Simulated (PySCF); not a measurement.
**C6H18Si2: NMR shifts**

Wanted: the NMR shifts of C6H18Si2 (`C[Si](C)(C)[Si](C)(C)C`), by calculation.

The runs use PySCF 2.14.0, with density-fitted response routines of our own; the level of theory stands in each step. All values are computed, except where a source is named. Atoms are numbered from 0 throughout.

**Measured values to compare with.**

U. Herzog, Habilitationsschrift, TU Bergakademie Freiberg, 2002/2003 reports, for a solution: ²⁹Si shift of Si1, Si4 against TMS -19.8 ppm.

The runs below are set against these values where they give the same quantity.

## (1) The starting structure

26 atoms, charge 0, multiplicity 1; geometry from: GFN2-xTB.

Bonds of the start (Å): C0–Si1 1.91, Si1–C2 1.91, Si1–C3 1.91, Si1–Si4 2.35, Si4–C5 1.91, Si4–C6 1.91, Si4–C7 1.91, C0–H8 1.09, C0–H9 1.09, C0–H10 1.09, C2–H11 1.09, C2–H12 1.09, C2–H13 1.09, C3–H14 1.09, C3–H15 1.09, C3–H16 1.09, C5–H17 1.09, C5–H18 1.09, C5–H19 1.09, C6–H20 1.09, C6–H21 1.09, C6–H22 1.09, C7–H23 1.09, C7–H24 1.09, C7–H25 1.09.

## (2) Shielding tensors: PBE0/pcSseg-1

The job: settings as JSON, then the geometry in Å.

```
{"job": {"kind": "nmr", "xc": "PBE0", "basis": "pcSseg-1"}, "charge": 0, "multiplicity": 1}
C     -1.855790    -0.743551    -1.643992
Si    -1.159439    -0.185839     0.049908
C     -2.110955     1.395568     0.559689
C     -1.602277    -1.549011     1.319344
Si     1.157822     0.187950    -0.047959
C      1.855160     0.743468     1.646486
C      1.600783     1.551878    -1.316676
C      2.108298    -1.392943    -0.561393
H     -1.386532    -1.664451    -1.976900
H     -1.678274     0.007289    -2.408072
H     -2.927036    -0.919826    -1.602512
H     -3.183124     1.225243     0.603387
H     -1.796340     1.745878     1.538210
H     -1.937697     2.202262    -0.146302
H     -2.673550    -1.723869     1.366347
H     -1.129055    -2.492410     1.063909
H     -1.272007    -1.278984     2.317905
H      2.926811     0.917504     1.604887
H      1.388009     1.665257     1.980067
H      1.676236    -0.007331     2.410347
H      1.272112     1.280876    -2.315555
H      1.125557     2.494469    -1.061876
H      2.671878     1.728461    -1.362453
H      1.790321    -1.742566    -1.539064
H      1.937756    -2.200306     0.144473
H      3.180286    -1.222402    -0.608930
```

Method: GIAO PBE0/pcSseg-1 NMR shielding, non-relativistic, gas phase.

Standard output:

```text
coarse grid: 20928 points
cycle   1  E = -817.7548013699  dE =  1.226e-01  |g| = 7.114e-01  |ddm| = 4.300e+00
cycle   2  E = -817.7206988362  dE =  3.410e-02  |g| = 7.939e-01  |ddm| = 1.174e+00
cycle   3  E = -817.8854606071  dE = -1.648e-01  |g| = 2.424e-02  |ddm| = 6.439e-01
cycle   4  E = -817.8855912989  dE = -1.307e-04  |g| = 1.368e-02  |ddm| = 5.922e-02
cycle   5  E = -817.8856524897  dE = -6.119e-05  |g| = 2.126e-03  |ddm| = 2.437e-02
cycle   6  E = -817.8856535311  dE = -1.041e-06  |g| = 3.007e-04  |ddm| = 2.994e-03
final grid: 187800 points
cycle   7  E = -817.9315015287  dE = -4.584e-05  |g| = 1.052e-02  |ddm| = 3.295e-02
cycle   8  E = -817.9314941083  dE =  7.420e-06  |g| = 1.188e-02  |ddm| = 1.762e-02
cycle   9  E = -817.9315297889  dE = -3.568e-05  |g| = 4.117e-04  |ddm| = 8.945e-03
cycle  10  E = -817.9315298169  dE = -2.801e-08  |g| = 1.404e-04  |ddm| = 6.531e-04
cycle  11  E = -817.9315298226  dE = -5.705e-09  |g| = 3.160e-05  |ddm| = 2.648e-04
cycle  12  E = -817.9315298229  dE = -3.063e-10  |g| = 2.832e-06  |ddm| = 4.930e-05
converged SCF energy = -817.9315298229

GIAO shielding tensors (ppm)
atom      isotropic    diamagn.    paramagn.     s11        s22        s33       span
  0 C      188.636     255.509     -66.873    185.885    187.237    192.787      6.902
  1 Si     370.470     882.311    -511.841    357.281    376.930    377.198     19.917
  2 C      188.646     255.493     -66.847    185.914    187.216    192.809      6.895
  3 C      188.645     255.488     -66.842    185.903    187.226    192.807      6.904
  4 Si     370.459     882.309    -511.850    357.267    376.931    377.180     19.913
  5 C      188.632     255.491     -66.859    185.883    187.228    192.784      6.901
  6 C      188.630     255.498     -66.868    185.894    187.207    192.790      6.897
  7 C      188.645     255.499     -66.853    185.903    187.222    192.811      6.909
  8 H       31.721      33.266      -1.545     27.065     29.738     38.360     11.296
  9 H       31.721      33.256      -1.536     27.071     29.726     38.364     11.293
 10 H       31.598      31.083       0.515     27.030     28.813     38.952     11.922
 11 H       31.597      31.071       0.526     27.026     28.814     38.950     11.925
 12 H       31.716      33.239      -1.523     27.064     29.716     38.368     11.305
 13 H       31.718      33.251      -1.533     27.063     29.731     38.360     11.297
 14 H       31.598      31.075       0.524     27.027     28.816     38.952     11.925
 15 H       31.719      33.253      -1.534     27.070     29.726     38.361     11.291
 16 H       31.718      33.246      -1.528     27.062     29.723     38.367     11.305
 17 H       31.597      31.076       0.521     27.026     28.813     38.951     11.925
 18 H       31.719      33.251      -1.532     27.068     29.728     38.361     11.292
 19 H       31.718      33.250      -1.532     27.063     29.727     38.362     11.299
 20 H       31.717      33.250      -1.532     27.068     29.722     38.362     11.293
 21 H       31.717      33.252      -1.535     27.062     29.730     38.360     11.299
 22 H       31.596      31.077       0.519     27.027     28.812     38.949     11.922
 23 H       31.717      33.254      -1.537     27.060     29.730     38.361     11.300
 24 H       31.719      33.251      -1.532     27.068     29.722     38.366     11.299
 25 H       31.596      31.076       0.520     27.026     28.812     38.951     11.925
```

It took 47 s on 1 thread, shared host.

Shifts follow as δ = σ(reference) − σ, with reference shieldings (ppm) from runs at the same level and on the same kind of geometry: ¹H TMS 31.72, ¹³C TMS 186.9, ²⁹Si TMS 349.2. The references are single molecules in the gas phase. Atoms listed in one row are averaged.

```
                            atoms                               environment  σ (ppm)  δ (ppm)  δ scaled to CDCl3  measured
           C0, C2, C3, C5, C6, C7                methyl carbon bonded to Si    188.6     -1.7               -3.6         –
H8, H9, H10, H11, H12 and 13 more  hydrogen on a methyl carbon bonded to Si    31.68     0.04               0.14         –
                         Si1, Si4                 silicon bonded to 3 C, Si    370.5    -21.3                  –     -19.8
```

The scaled column applies a straight-line fit of computed shieldings to shifts measured in CDCl3 (root-mean-square error 0.16 ppm for H, 1.9 ppm for C).

Measured values: solution; U. Herzog, Habilitationsschrift, TU Bergakademie Freiberg, 2002/2003, against TMS.

The run also stored atomic charges by several schemes (e):

```
                 atoms  Mulliken    IAO  Hirshfeld  ESP fit
C0, C2, C3, C5, C6, C7     -0.60  -0.71      -0.22    -0.66
              Si1, Si4      0.61   0.77       0.32     0.73
```

Mayer bond orders: C0–Si1 0.95, Si1–C2 0.95, Si1–C3 0.95, Si1–Si4 0.90, Si4–C5 0.95, Si4–C6 0.95, Si4–C7 0.95.

## (3) Outcome

```
                                                                quantity                   value
 ¹³C shifts against TMS (PBE0/pcSseg-1, means over atoms taken as alike)                -1.7 ppm
  ¹H shifts against TMS (PBE0/pcSseg-1, means over atoms taken as alike)                0.04 ppm
²⁹Si shifts against TMS (PBE0/pcSseg-1, means over atoms taken as alike)               -21.3 ppm
                                measured, and computed on the same scale  Si1 δ -19.8, -21.3 ppm
```

**Reading.** At PBE0/pcSseg-1: Shielding is most anisotropic at Si1, Si4 (span 20 ppm, paramagnetic term -512 ppm). The one measured ²⁹Si shift is missed by -1.5 ppm (computed less measured, unscaled). Vibration, temperature and solvent are missing from the calculation, and it holds one conformer, so part of the miss against the measured shifts is not the functional's.
